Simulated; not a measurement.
**Ionising selenium step by step, Se to Se¹⁶⁺**

How much does each further electron of selenium cost? Each ion is computed in its NIST ground configuration. Each value is a difference of total energies (Δ-SCF).

Program: a radial shooting solver on a logarithmic mesh, Libxc functionals. Level of theory: Dirac Kohn-Sham, BLYP, spin-unpolarised, spherical densities, finite nucleus; open shells fill j = l - 1/2 first. These are calculated values, not measurements, unless marked.

**1. What is computed**

* element: selenium (Z = 34)
* charges: 0 to 16
* first configuration: [Ar] 3d10 4s2 4p4
* last configuration: [Ar]

**2. Se, [Ar] 3d10 4s2 4p4**

Settings of this run:

```text
Z 34
configuration [Ar] 3d10 4s2 4p4
relativity Dirac
functional b88,lyp
spin unpolarised
j_filling energy
nucleus finite rms 4.14 fm
c 137.035999084
```

**3. Se⁺, [Ar] 3d10 4s2 4p3**

Settings, as their differences from step 2:

```diff
@@ -1,3 +1,3 @@
 Z 34
-configuration [Ar] 3d10 4s2 4p4
+configuration [Ar] 3d10 4s2 4p3
 relativity Dirac
```

**4. Se²⁺, [Ar] 3d10 4s2 4p2**

Settings, as their differences from step 3:

```diff
@@ -1,3 +1,3 @@
 Z 34
-configuration [Ar] 3d10 4s2 4p3
+configuration [Ar] 3d10 4s2 4p2
 relativity Dirac
```

**5. Se³⁺, [Ar] 3d10 4s2 4p1**

Settings, as their differences from step 4:

```diff
@@ -1,3 +1,3 @@
 Z 34
-configuration [Ar] 3d10 4s2 4p2
+configuration [Ar] 3d10 4s2 4p1
 relativity Dirac
```

**6. Se⁴⁺, [Ar] 3d10 4s2**

Settings, as their differences from step 5:

```diff
@@ -1,3 +1,3 @@
 Z 34
-configuration [Ar] 3d10 4s2 4p1
+configuration [Ar] 3d10 4s2 4p0 5s0
 relativity Dirac
```

**7. Se⁵⁺, [Ar] 3d10 4s1**

Settings, as their differences from step 6:

```diff
@@ -1,3 +1,3 @@
 Z 34
-configuration [Ar] 3d10 4s2 4p0 5s0
+configuration [Ar] 3d10 4s1 4p0 5s0
 relativity Dirac
```

**8. Se⁶⁺, [Ar] 3d10**

Settings, as their differences from step 7:

```diff
@@ -1,3 +1,3 @@
 Z 34
-configuration [Ar] 3d10 4s1 4p0 5s0
+configuration [Ar] 3d10
 relativity Dirac
```

**9. Se⁷⁺, [Ar] 3d9**

Settings, as their differences from step 8:

```diff
@@ -1,3 +1,3 @@
 Z 34
-configuration [Ar] 3d10
+configuration [Ar] 3d9
 relativity Dirac
```

**10. Se⁸⁺, [Ar] 3d8**

Settings, as their differences from step 9:

```diff
@@ -1,3 +1,3 @@
 Z 34
-configuration [Ar] 3d9
+configuration [Ar] 3d8
 relativity Dirac
```

**11. Se⁹⁺, [Ar] 3d7**

Settings, as their differences from step 10:

```diff
@@ -1,3 +1,3 @@
 Z 34
-configuration [Ar] 3d8
+configuration [Ar] 3d7
 relativity Dirac
```

**12. Se¹⁰⁺, [Ar] 3d6**

Settings, as their differences from step 11:

```diff
@@ -1,3 +1,3 @@
 Z 34
-configuration [Ar] 3d7
+configuration [Ar] 3d6 4s0 4p0
 relativity Dirac
```

**13. Se¹¹⁺, [Ar] 3d5**

Settings, as their differences from step 12:

```diff
@@ -1,3 +1,3 @@
 Z 34
-configuration [Ar] 3d6 4s0 4p0
+configuration [Ar] 3d5 4s0 4p0
 relativity Dirac
```

**14. Se¹²⁺, [Ar] 3d4**

Settings, as their differences from step 13:

```diff
@@ -1,3 +1,3 @@
 Z 34
-configuration [Ar] 3d5 4s0 4p0
+configuration [Ar] 3d4 4s0 4p0
 relativity Dirac
```

**15. Se¹³⁺, [Ar] 3d3**

Settings, as their differences from step 14:

```diff
@@ -1,3 +1,3 @@
 Z 34
-configuration [Ar] 3d4 4s0 4p0
+configuration [Ar] 3d3
 relativity Dirac
```

**16. Se¹⁴⁺, [Ar] 3d2**

Settings, as their differences from step 15:

```diff
@@ -1,3 +1,3 @@
 Z 34
-configuration [Ar] 3d3
+configuration [Ar] 3d2
 relativity Dirac
```

**17. Se¹⁵⁺, [Ar] 3d1**

Settings, as their differences from step 16:

```diff
@@ -1,3 +1,3 @@
 Z 34
-configuration [Ar] 3d2
+configuration [Ar] 3d1
 relativity Dirac
```

**18. Se¹⁶⁺, [Ar]**

Settings, as their differences from step 17:

```diff
@@ -1,3 +1,3 @@
 Z 34
-configuration [Ar] 3d1
+configuration [Ar]
 relativity Dirac
```

Before running it: what results should come out? Wanted: for each run, species; configuration; Δ-SCF; −ε(HOMO); NIST; error.

As calculated:

| species | configuration | Δ-SCF (eV) | −ε(HOMO) (eV) | NIST (eV) | error (%) |
| --- | --- | --- | --- | --- | --- |
| Se | [Ar] 3d10 4s2 4p4 | 10.515 | 6.202 | 9.752 (exp.) | +7.8 |
| Se⁺ | [Ar] 3d10 4s2 4p3 | 19.996 | 15.058 | 21.20 (exp.) | -5.7 |
| Se²⁺ | [Ar] 3d10 4s2 4p2 | 31.125 | 25.626 | 31.70 (exp.) | -1.8 |
| Se³⁺ | [Ar] 3d10 4s2 4p1 | 42.667 | 36.767 | 42.947 (exp.) | -0.7 |
| Se⁴⁺ | [Ar] 3d10 4s2 | 68.787 | 61.854 | 68.3 (semi-emp.) | +0.7 |
| Se⁵⁺ | [Ar] 3d10 4s1 | 83.038 | 75.806 | 81.83 (exp.) | +1.5 |
| Se⁶⁺ | [Ar] 3d10 | 155.17 | 139.40 | 155.33 (exp.) | -0.1 |
| Se⁷⁺ | [Ar] 3d9 | 188.05 | 171.27 | 184 (theory) | +2.2 |
| Se⁸⁺ | [Ar] 3d8 | 222.90 | 205.15 | 219 (theory) | +1.8 |
| Se⁹⁺ | [Ar] 3d7 | 259.61 | 240.95 | 255 (theory) | +1.8 |
| Se¹⁰⁺ | [Ar] 3d6 | 298.13 | 278.57 | 291 (theory) | +2.4 |
| Se¹¹⁺ | [Ar] 3d5 | 338.39 | 317.97 | 343 (theory) | -1.3 |
| Se¹²⁺ | [Ar] 3d4 | 381.73 | 360.40 | 383 (theory) | -0.3 |
| Se¹³⁺ | [Ar] 3d3 | 425.48 | 403.33 | 426 (theory) | -0.1 |
| Se¹⁴⁺ | [Ar] 3d2 | 470.85 | 447.90 | 473 (theory) | -0.5 |
| Se¹⁵⁺ | [Ar] 3d1 | 517.79 | 494.06 | 517 (theory) | +0.2 |

Reference values: NIST Atomic Spectra Database (exp. measured, semi-emp. semi-empirical, theory a theoretical value adopted there). The steepest step, after dividing by the final charge, comes at Se⁶⁺ in [Ar] 3d10, where the value goes from 83.038 to 155.17 eV. There the highest level belongs to another shell. Against the measured or semi-empirical entries the Δ-SCF values err by +0.3 % on average (signed), at worst +7.8 % (Se). Minus the highest eigenvalue gives 59 to 95 % of the Δ-SCF value along the ladder. Spin polarisation and multiplet splitting are left out, so open shells lie too high by an amount that depends on their filling.

**Sources of the measured values.**

From NIST Atomic Spectra Database: ionisation energy of Se 9.75237 eV; ionisation energy of Se⁺ 21.196 ± 0.01 eV; ionisation energy of Se²⁺ 31.697 ± 0.019 eV; ionisation energy of Se³⁺ 42.947 eV; ionisation energy of Se⁵⁺ 81.83 ± 0.03 eV; ionisation energy of Se⁶⁺ 155.327 eV.

Run times: 17 timed runs behind this needed 0.08 to 0.14 s of wall time each (median 0.11 s), on one thread (processor not recorded).
